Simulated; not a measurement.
# CrTe3: a trial structure relaxed

Where does this trial cell of CrTe3 go when cell and atoms are let free?

Computed with an electronic-structure code (DFT PBE, scalar-relativistic, plane waves, PAW, unless a step's input says otherwise).

## (1) The structure to begin with

It takes space group P4/mmm (No. 123, tetragonal). Conventional cell: a = 3.462 Å, b = 3.462 Å, c = 9.362 Å, α = 90.00°, β = 90.00°, γ = 90.00°. Around Cr (site symmetry 4/mmm) lie 8 Te at 3.24 Å and 4 Cr at 3.46 Å. Te (site symmetry 4/mmm) is surrounded by 12 Te at 3.46 to 3.55 Å. Around Te (site symmetry 4mm) lie 4 Cr at 3.24 Å.

Coordinates:

```cif
data_structure
_symmetry_space_group_name_H-M 'P4/mmm'
_symmetry_Int_Tables_number 123
_cell_length_a 3.4620
_cell_length_b 3.4620
_cell_length_c 9.3619
_cell_angle_alpha 90.000
_cell_angle_beta 90.000
_cell_angle_gamma 90.000
_cell_volume 112.21
loop_
_atom_site_label
_atom_site_type_symbol
_atom_site_symmetry_multiplicity
_atom_site_Wyckoff_symbol
_atom_site_fract_x
_atom_site_fract_y
_atom_site_fract_z
_atom_site_occupancy
Cr1 Cr 1 a 0.00000 0.00000 0.00000 1
Te1 Te 1 b 0.00000 0.00000 0.50000 1
Te2 Te 2 h 0.50000 0.50000 0.22612 1
```

The cell is invented: species swapped into a database cell of Al3Cu (P4/mmm, No. 123), with Te on the Al sites and Cr on the Cu sites. The dimensions are guesses.

## (2) A first look at the guess

input.yaml

```yaml
crystal:
  lattice:
    - [3.46198329, 0.0, 0.0]
    - [0.0, 3.46198329, 0.0]
    - [0.0, 0.0, 9.36194438]
  atoms:
    - { symbol: Cr, position: [0.0, 0.0, 0.0], spin: 3.0 }
    - { symbol: Te, position: [0.0, 0.0, 0.5] }
    - { symbol: Te, position: [0.5, 0.5, 0.22611551] }
    - { symbol: Te, position: [0.5, 0.5, 0.77388449] }
basis:
  ecutwfc: 420
kpoints:
  mp_grid: { grid: [6, 6, 2] }
hamiltonian:
  xc: pbe
scf:
  occupations: { method: gaussian, width: 0.1 }
  lower_state_search: "off"
output:
  forces: true
  stress: true
  eigenvalues: true
  populations: true
magnetization:
  spin_polarized: true
```

Launch:

```console
> dft run input.yaml --threads 1 --pin off --max-ram 2560MiB --backend cpu --events-out ev --progress --plain --runs-dir out
```

Standard output (excerpt; [...] marks lines left out):

```text
[...]
SCF converged after 13 iterations
Magnetization: 3.3827 μB (32.6914 up, 29.3086 down)
Absolute magnetization: 4.8713 μB (∫|ρ↑−ρ↓|, with the PAW one-centre terms)
Spin contamination: 0.6987 ħ² per cell (⟨S²⟩ above its minimum at these occupations)
Per-site moments (μB) at R_I (Å): [(3.9220341071178333, 1.33498719065352), (-0.14762745281347586, 1.428068107125), (-0.2287515066115731, 1.33498719065352), (-0.22875150661157287, 1.33498719065352)]
Free energy (F): -24315.790488 eV
[...]
E sigma→0 (E₀):  -24315.779804 eV
Entropy (-TS):   -0.021368 eV (-5.342 meV/atom)
Fermi energy:    10.137889 eV
[...]
--- Forces (eV/Å), atoms counted from 1 ---
  atom   1  Cr    -0.00000000    -0.00000000     0.00000000
  atom   2  Te    -0.00000000    -0.00000000     0.00000000
  atom   3  Te     0.00000000     0.00000000    -1.27181343
  atom   4  Te     0.00000000     0.00000000     1.27181343
[...]
--- Stress (GPa, compression-positive) ---
       -4.619081       0.000000       0.000000
        0.000000      -4.619081       0.000000
        0.000000       0.000000      -5.358003
  P = ⅓ Tr σ = -4.8654 GPa (-48.654 kbar)
--- Band table (eV; the first three rows and the last of 40) ---
[...]
--- Löwdin populations: 4 sites ---
  site symbol       q [e]    m [muB]
     0     Cr     13.5186     4.1573
     1     Te     16.0273    -0.1819
     2     Te     16.0860    -0.3065
     3     Te     16.0860    -0.3065
  spilling = 0.004552 (of n_electrons = 62.000000)
```

Run time: 12 s. Hardware: 1 thread of Arm Neoverse V2, shared host; peak memory 0.44 GiB.

Site by site:

```csv
atom,moment in the atom's sphere (μB),Löwdin electrons
Cr1,3.92,13.52
Te2,-0.15,16.03
Te3,-0.23,16.09
Te4,-0.23,16.09
```

The Löwdin counts miss 0.28 of the 62 electrons, which the atomic orbitals do not span, so they are no charges.

From the probe: pressure -4.9 GPa, largest force 1.27 eV/Å, gap on this mesh none (metal). A cheap, loose relaxation comes first.

## (3) Rough relaxation on the coarse mesh

Edit input.yaml of step 2 so:

```diff
@@ -26 +26,6 @@
   spin_polarized: true
+relax:
+  adjacent_minimum: "off"
+  f_tol: 0.04
+  max_steps: 70
+  cell: { stress_tol: 0.4 }
```

Launch:

```console
> dft run input.yaml --threads 1 --pin off --max-ram 2560MiB --backend cpu --events-out ev --progress --plain --runs-dir out
```

Standard output:

```text
Warning: RAYON_NUM_THREADS=1 ignored (pool sized by the plan → 1); use --threads N
Engine: dft, aarch64-unknown-linux-gnu
Pseudopotentials: kind: paw
Pseudopotential: Cr, paw, valence charge 14, recommended cutoff 420 eV (normal), Cr.paw
Pseudopotential: Te, paw, valence charge 16, recommended cutoff 420 eV (normal), Te.paw
Functional definition: PBE
  parameter kappa = 0.804
  parameter beta = 0.06672455060314922
  exchange = pbe_x(kappa = kappa, mu = beta*pi^2/3)
  correlation = pbe_c(beta = beta)
Crystal: 4 atoms, lattice volume = 112.206 Å³
Basis set: ecut = 420 eV, 2171 PW (Γ), exchange–correlation on 48×48×128 points (8 copies of the dense FFT grid, shifted against one another)
Bands: 39, of which v1, the nominal top of the filled ones, is band 31 counted from 1 (30 counted from 0)
Symmetry: 16 space group operations
Space group: P4/mmm (ITA 123), of the structure as read, at distance tolerance 4.8e-5 Å
Magnetic group: BNS 123.339 (UNI 999), of the structure as read, at distance tolerance 4.8e-5 Å
k-points: 20 of 72
Non-local potential: Cr, projectors of the file, l = 0: 3, l = 1: 2, l = 2: 3, l = 3: 1
Non-local potential: Te, projectors of the file, l = 0: 2, l = 1: 2, l = 2: 2, l = 3: 2
PAW form: soft (Blöchl's): semilocal exchange-correlation on the pseudo side does not see the compensation charge
PAW one-centre angular grid: Cr, 590 points (default); XC on 64 Gauss nodes
PAW one-centre angular grid: Te, 590 points (default); XC on 64 Gauss nodes
Initial density: superposition of atomic densities (chi_scale 0.1, normalization cell)
Starting moments: Σ|m| = 3 μB on 1 of 4 sites
Initial wavefunctions: pseudopotential atomic-orbital guess
Functional: x = pbe(κ = 0.804, μ = 0.2195149727645171), c = pbe(β = 0.06672455060314922)
SCF iter   1: F=—  HF=-24317.466741 eV  |F-HF|=—  |Δ(HF+E_count)|=         —  Δρ=1.06e-1 (↑1.06e-1 ↓4.60e-2)  dr2=5.54e1  dr2_m=1.01e0  M=1.560 μB ∫|m|=2.352 μB  β_m=0.30  ethr=3.10e-3  ⟨swp⟩=6.8  Hψ=5991  notcnv=0
preconditioner: auto → Kerker (q_TF=auto, 2.471 Å⁻¹)  [metal: Δε(μ)=0.064 eV  Ē_g=7.364 eV  σ=0.100 eV  W_gap=0.33  n_scr=26 (ndim 8)  ℏωp=17.2 eV  f_vac=0.000  D(μ)=2.56/eV (n_scr^D=18)]
spin=Collinear: Kerker preconditioning applied to the charge; magnetization (m = ρ↑ − ρ↓) channel mixes plain (no charge-response kernel on spin).
SCF iter   2: F=—  HF=-24318.329714 eV  |F-HF|=—  |Δ(HF+E_count)|=   8.63e-1  Δρ=1.00e-1 (↑1.00e-1 ↓7.49e-2)  dr2=6.74e1  dr2_m=1.99e-1  M=2.593 μB ∫|m|=2.989 μB  β_m=0.30  ethr=3.10e-3  ⟨swp⟩=3.4  Hψ=3814  notcnv=0  defer=74
SCF iter   3: F=—  HF=-24315.513123 eV  |F-HF|=—  |Δ(HF+E_count)|=    2.82e0  Δρ=3.22e-2 (↑3.22e-2 ↓2.65e-2)  dr2=4.43e-1  dr2_m=8.47e-1  M=3.281 μB ∫|m|=4.116 μB  β_m=0.30  ethr=3.10e-3  ⟨swp⟩=3.1  Hψ=3532  notcnv=0  defer=70
Mixer restart at iter 3: flushing history
spin-set hold released at iteration 3 (the charge has settled, or the pull on large starting moments outlasts its swing): the magnetisation degrees of freedom join the quasi-Newton model from the next iteration; the mixer history was flushed
SCF iter   4: F=—  HF=-24315.602039 eV  |F-HF|=—  |Δ(HF+E_count)|=   8.89e-2  Δρ=2.24e-2 (↑2.22e-2 ↓2.24e-2)  dr2=1.67e-1  dr2_m=4.92e-1  M=3.280 μB ∫|m|=4.283 μB  β_m=0.65  ethr=7.15e-4  ⟨swp⟩=2.2  Hψ=2073  notcnv=0  defer=63
SCF iter   5: F=—  HF=-24315.944612 eV  |F-HF|=—  |Δ(HF+E_count)|=   3.43e-1  Δρ=3.25e-2 (↑3.25e-2 ↓3.90e-3)  dr2=2.37e0  dr2_m=2.41e-1  M=3.661 μB ∫|m|=4.834 μB  β_m=0.22  ethr=2.69e-4  ⟨swp⟩=2.2  Hψ=2975  notcnv=0  defer=63  recentre
SCF iter   6: F=—  HF=-24315.737622 eV  |F-HF|=—  |Δ(HF+E_count)|=   2.07e-1  Δρ=1.17e-2 (↑9.82e-3 ↓1.17e-2)  dr2=4.11e-2  dr2_m=1.15e-1  M=3.353 μB ∫|m|=4.548 μB  β_m=0.48  ethr=2.69e-4  ⟨swp⟩=2.4  Hψ=3191  notcnv=0  defer=67
SCF iter   7: F=—  HF=-24315.789857 eV  |F-HF|=—  |Δ(HF+E_count)|=   5.22e-2  Δρ=1.24e-3 (↑1.24e-3 ↓4.65e-4)  dr2=5.83e-3  dr2_m=4.30e-4  M=3.423 μB ∫|m|=4.820 μB  β_m=0.60  ethr=6.64e-5  ⟨swp⟩=2.1  Hψ=2115  notcnv=0  defer=67
SCF iter   8: F=—  HF=-24315.790218 eV  |F-HF|=—  |Δ(HF+E_count)|=   3.61e-4  Δρ=4.97e-4 (↑4.97e-4 ↓3.17e-4)  dr2=5.21e-4  dr2_m=1.33e-4  M=3.405 μB ∫|m|=4.834 μB  β_m=0.65  ethr=9.40e-6  ⟨swp⟩=1.3  Hψ=1567  notcnv=0  defer=67
SCF iter   9: F=—  HF=-24315.790457 eV  |F-HF|=—  |Δ(HF+E_count)|=   2.39e-4  Δρ=3.43e-4 (↑3.43e-4 ↓1.60e-4)  dr2=1.37e-4  dr2_m=5.16e-5  M=3.393 μB ∫|m|=4.853 μB  β_m=0.82  ethr=8.40e-7  ⟨swp⟩=2.1  Hψ=1927  notcnv=0  defer=67
SCF iter  10: F=—  HF=-24315.790494 eV  |F-HF|=—  |Δ(HF+E_count)|=   3.73e-5  Δρ=1.40e-4 (↑1.40e-4 ↓3.27e-5)  dr2=5.88e-5  dr2_m=4.96e-6  M=3.389 μB ∫|m|=4.864 μB  β_m=0.91  ethr=2.21e-7  ⟨swp⟩=2.0  Hψ=1782  notcnv=0  defer=67
SCF iter  11: F=—  HF=-24315.790487 eV  |F-HF|=—  |Δ(HF+E_count)|=   6.86e-6  Δρ=5.35e-5 (↑5.35e-5 ↓2.29e-5)  dr2=1.18e-5  dr2_m=5.74e-7  M=3.386 μB ∫|m|=4.867 μB  β_m=0.94  ethr=9.49e-8  ⟨swp⟩=1.1  Hψ=1536  notcnv=0  defer=68
SCF iter  12: F=—  HF=-24315.790488 eV  |F-HF|=—  |Δ(HF+E_count)|=   6.45e-7  Δρ=1.20e-5 (↑1.02e-5 ↓1.20e-5)  dr2=6.37e-8  dr2_m=1.19e-7  M=3.383 μB ∫|m|=4.868 μB  β_m=0.97  ethr=1.91e-8  ⟨swp⟩=1.4  Hψ=1544  notcnv=0  defer=68
iter 13 did not close the SCF: its close was put off until two iterations running show no level that it waits for move by more than its bar (scf_convergence_deferred on its scf_iter line)
SCF iter  13: F=-24315.790488 eV  HF=-24315.790488 eV  |F-HF|=2.51e-9  |Δ(HF+E_count)|=   1.65e-7  Δρ=3.08e-6 (↑3.08e-6 ↓2.71e-6)  dr2=1.04e-8  dr2_m=7.76e-9  M=3.383 μB ∫|m|=4.869 μB  β_m=0.98  ethr=1.03e-10  ⟨swp⟩=9.8  Hψ=5688  notcnv=0
SCF iter  14: F=-24315.790488 eV  HF=-24315.790488 eV  |F-HF|=5.09e-11  |Δ(HF+E_count)|=   2.06e-8  Δρ=1.03e-6 (↑7.75e-7 ↓1.03e-6)  dr2=1.71e-9  dr2_m=6.30e-10  M=3.382 μB ∫|m|=4.869 μB  ethr=1.68e-11  ⟨swp⟩=2.0  Hψ=4030  notcnv=0
SCF 1 converged in 14 iterations: F = -24315.790488 eV  dr2 = 1.71e-9
relax step   1: F+E_penalty+E_count = -24315.79048825 eV  Δ(F+E_penalty+E_count) = +0.000e0 eV  max|allowed force component| = 1.272e0 eV/Å  Δτ_max = 0.0000 Å  P = -4.865 GPa  Ω = 112.206 Å³  (14 SCF iters, dr2 threshold 1.00e-7 eV, accepted)
[... from here on, the SCF cycles and remarks between the steps are left out ...]
relax step   2: F+E_penalty+E_count = -24316.41899683 eV  Δ(F+E_penalty+E_count) = -6.285e-1 eV  max|allowed force component| = 9.776e-1 eV/Å  Δτ_max = 0.1957 Å  P = -2.919 GPa  Ω = 105.487 Å³  energy of the carried Pulay correction = +1.201e-3 eV  (11 SCF iters, dr2 threshold 4.00e-7 eV, accepted)
relax step   3: F+E_penalty+E_count = -24316.78016515 eV  Δ(F+E_penalty+E_count) = -3.612e-1 eV  max|allowed force component| = 4.706e-1 eV/Å  Δτ_max = 0.1958 Å  P = -0.339 GPa  Ω = 101.402 Å³  energy of the carried Pulay correction = +1.968e-3 eV  (9 SCF iters, dr2 threshold 4.00e-7 eV, accepted)
relax step   4: F+E_penalty+E_count = -24316.72430660 eV  Δ(F+E_penalty+E_count) = +5.586e-2 eV  max|allowed force component| = 9.519e-1 eV/Å  Δτ_max = 0.1993 Å  P = +1.923 GPa  Ω = 103.386 Å³  energy of the carried Pulay correction = +1.592e-3 eV  (11 SCF iters, dr2 threshold 4.00e-7 eV, rejected (line search))
relax step   5: F+E_penalty+E_count = -24316.82678492 eV  Δ(F+E_penalty+E_count) = -4.662e-2 eV  max|allowed force component| = 1.745e-1 eV/Å  Δτ_max = 0.0750 Å  P = -0.037 GPa  Ω = 102.960 Å³  energy of the carried Pulay correction = +1.672e-3 eV  (15 SCF iters, accepted)
relax step   6: F+E_penalty+E_count = -24316.83119586 eV  Δ(F+E_penalty+E_count) = -4.411e-3 eV  max|allowed force component| = 1.491e-1 eV/Å  Δτ_max = 0.0536 Å  P = +0.197 GPa  Ω = 104.335 Å³  energy of the carried Pulay correction = +1.414e-3 eV  (9 SCF iters, dr2 threshold 4.00e-7 eV, accepted)
relax step   7: F+E_penalty+E_count = -24316.83541002 eV  Δ(F+E_penalty+E_count) = -4.214e-3 eV  max|allowed force component| = 1.520e-2 eV/Å  Δτ_max = 0.0125 Å  P = -0.102 GPa  Ω = 104.532 Å³  energy of the carried Pulay correction = +1.378e-3 eV  (6 SCF iters, dr2 threshold 4.00e-7 eV, accepted)
relax step   8: F+E_penalty+E_count = -24316.83402930 eV  Δ(F+E_penalty+E_count) = +1.381e-3 eV  max|allowed force component| = 1.480e-2 eV/Å  Δτ_max = 0.0000 Å  P = -0.100 GPa  Ω = 104.532 Å³  stress off target by 1.48e-1 GPa  SCF on the basis re-selected at this cell (its energy is not comparable with the rows above)  (6 SCF iters)
basis re-selected at this cell: Δ(F+E_penalty+E_count) = +1.381e-3 eV, ΔP = +0.002 GPa vs the last step (what re-selecting the basis moved, of the pressure what is left beyond the Pulay correction that the steps carried, after the strain that the cell walked since its last selection, with what the two solves' SCF thresholds leave and, on support functions, any second-order correction that the steps lacked; it is no measure of the basis error at this ecutwfc). This SCF's stress stands 1.48e-1 GPa from its target on what of the cell is left free (relax.cell.stress_tol is 4.00e-1 GPa) and its largest allowed force component is 1.48e-2 eV/Å (relax.f_tol is 4.00e-2 eV/Å): within both
SCF converged after 6 iterations
Magnetization: 2.5775 μB (32.2888 up, 29.7112 down)
Absolute magnetization: 3.4621 μB (∫|ρ↑−ρ↓|, with the PAW one-centre terms)
Spin contamination: 0.2804 ħ² per cell (⟨S²⟩ above its minimum at these occupations)
Per-site moments (μB) at R_I (Å): [(2.7778853723265664, 1.179329920688381), (0.02278350821893634, 1.3799145824028223), (-0.14864970281196135, 1.179329920688381), (-0.14864970281196116, 1.179329920688381)]
Free energy (F): -24316.834029 eV
Harris-Foulkes:  -24316.834029 eV  (|F-HF|=2.62e-10)
Internal energy: -24316.822921 eV  (E = F + TS)
E sigma→0 (E₀):  -24316.828475 eV
Entropy (-TS):   -0.011109 eV (-2.777 meV/atom)
Fermi energy:    11.163651 eV
--- Per-component energies (eV) ---
  E_band       = -940.023286
  E_kinetic    = 884.173444
  E_local      = -5920.071363  (includes V_loc(G=0)·N_el)
  E_nonlocal   = -847.895465
  E_hartree    = 3408.049978
  E_xc         = -511.196610
  E_vxc        = -488.686786  (∫ρ·V_xc dr)
  E_paw        = -15185.110738  (= ΣΔE_a)
  E_vpaw       = -1383.641496  (= ΣTr[D̂ρ^β])
  E_aug_tail   = -0.000184  (compensation charges beyond the density's cutoff)
  E_ewald      = -6144.771982
  E_smearing   = -0.011109  (= −TS)
  E_closure    = 0.000000  (closes the sum)
  Σ components = -24316.834029   (vs F -24316.834029, Δ=0.00e0)
--- Forces (eV/Å), atoms counted from 1 ---
  atom   1  Cr    -0.00000000    -0.00000000    -0.00000000
  atom   2  Te     0.00000000     0.00000000     0.00000000
  atom   3  Te     0.00000000     0.00000000    -0.01480378
  atom   4  Te    -0.00000000     0.00000000     0.01480378
  max |Σ_I F_I| component: 5.48e-29 eV/Å
--- Stress (GPa, compression-positive) ---
       -0.148243       0.000000       0.000000
        0.000000      -0.148243       0.000000
        0.000000       0.000000      -0.004294
  P = ⅓ Tr σ = -0.1003 GPa (-1.003 kbar)
--- Band table (eV; the first three rows and the last of 40) ---
  k-point 0 ↑: bands = ["-61.6380", "-33.0540", "-32.9872", "-32.9872", "-26.1794", "-26.1793", "-26.1783", "-26.1525", "-26.1525", "-26.1491", "-26.1454", "-26.1454", "-26.1449", "-26.1441", "-25.8304", "-25.7991", "-25.6792", "-25.6792", "-25.6502", "-2.5725", "-1.1809", "-0.6913", "5.6490", "7.3931", "8.3950", "9.1939", "9.1939", "9.8087", "10.2974", "11.0265", "11.0265", "11.9039", "12.8449", "12.8449", "13.5055", "13.5055", "15.7923", "17.1908", "17.4227"]
[... 3 lines left out ...]
--- Relaxed structure (7 steps of the walk, 6 accepted, 1 SCFs on fresh bases) ---
  F+E_penalty+E_count = -24316.83402930 eV   max|allowed force component| = 1.480e-2 eV/Å   (the final SCF, on the basis selected at the relaxed cell)
  cell:  # Å, volume = 104.5321 Å³
    - [3.3452474724916903, -2.073566883682665e-34, 0.0]
    - [1.3132590263323547e-33, 3.3452474724916903, 0.0]
    - [0.0, 0.0, 9.340995518858199]
  atoms:
    - { symbol: Cr, position: [3.653489388981948e-35, -1.0213472195220909e-35, 0.0] }
    - { symbol: Te, position: [4.870413735646567e-35, -6.736545490464855e-36, 0.5] }
    - { symbol: Te, position: [0.49999999999999994, 0.49999999999999994, 0.17190360389020687] }
    - { symbol: Te, position: [0.49999999999999994, 0.49999999999999994, 0.8280963961097931] }
--- Löwdin populations: 4 sites ---
  site symbol       q [e]    m [muB]
     0     Cr     13.6771     3.0007
     1     Te     16.1099     0.0268
     2     Te     15.9590    -0.2332
     3     Te     15.9590    -0.2332
  spilling = 0.004758 (of n_electrons = 62.000000)
```

Run time: 76 s. Hardware: 1 thread of Arm Neoverse V2, shared host; peak memory 0.47 GiB.

Relaxation path:

```csv
step,energy from step 1 (eV/cell),largest force component (eV/Å),pressure (GPa),volume (Å³)
1,0.0000,1.2718,-4.87,112.21
2,-0.6285,0.9776,-2.92,105.49
3,-0.9897,0.4706,-0.34,101.40
4,-0.9338,0.9519,1.92,103.39
5,-1.0363,0.1745,-0.04,102.96
6,-1.0407,0.1491,0.20,104.34
7,-1.0449,0.0152,-0.10,104.53
8,-1.0435,0.0148,-0.10,104.53
```

Step 1 is the start. Step 8 repeats the geometry before it on a plane-wave basis chosen anew for that cell, so its energy need not be comparable with the rows above. Step 4 was tried and not accepted.

|  | before | after | change |
| --- | --- | --- | --- |
| a (Å) | 3.462 | 3.345 | -3.4 % |
| b (Å) | 3.462 | 3.345 | -3.4 % |
| c (Å) | 9.362 | 9.341 | -0.2 % |
| volume (Å³/atom) | 28.05 | 26.13 | -6.8 % |
| shortest distance (Å) | 3.236 | 2.859 | -11.7 % |
| space group (0.01 Å) | P4/mmm | P4/mmm | same |

Forces and stress were held to the start's 16 operations: a distortion of lower symmetry was not tested.

Per atom:

```csv
atom,moment in the atom's sphere (μB),Löwdin electrons
Cr1,2.78,13.68
Te2,0.02,16.11
Te3,-0.15,15.96
Te4,-0.15,15.96
```

The Löwdin counts miss 0.30 of the 62 electrons, which the atomic orbitals do not span, so they are no charges.

(Part 1 of 3 ends here.)
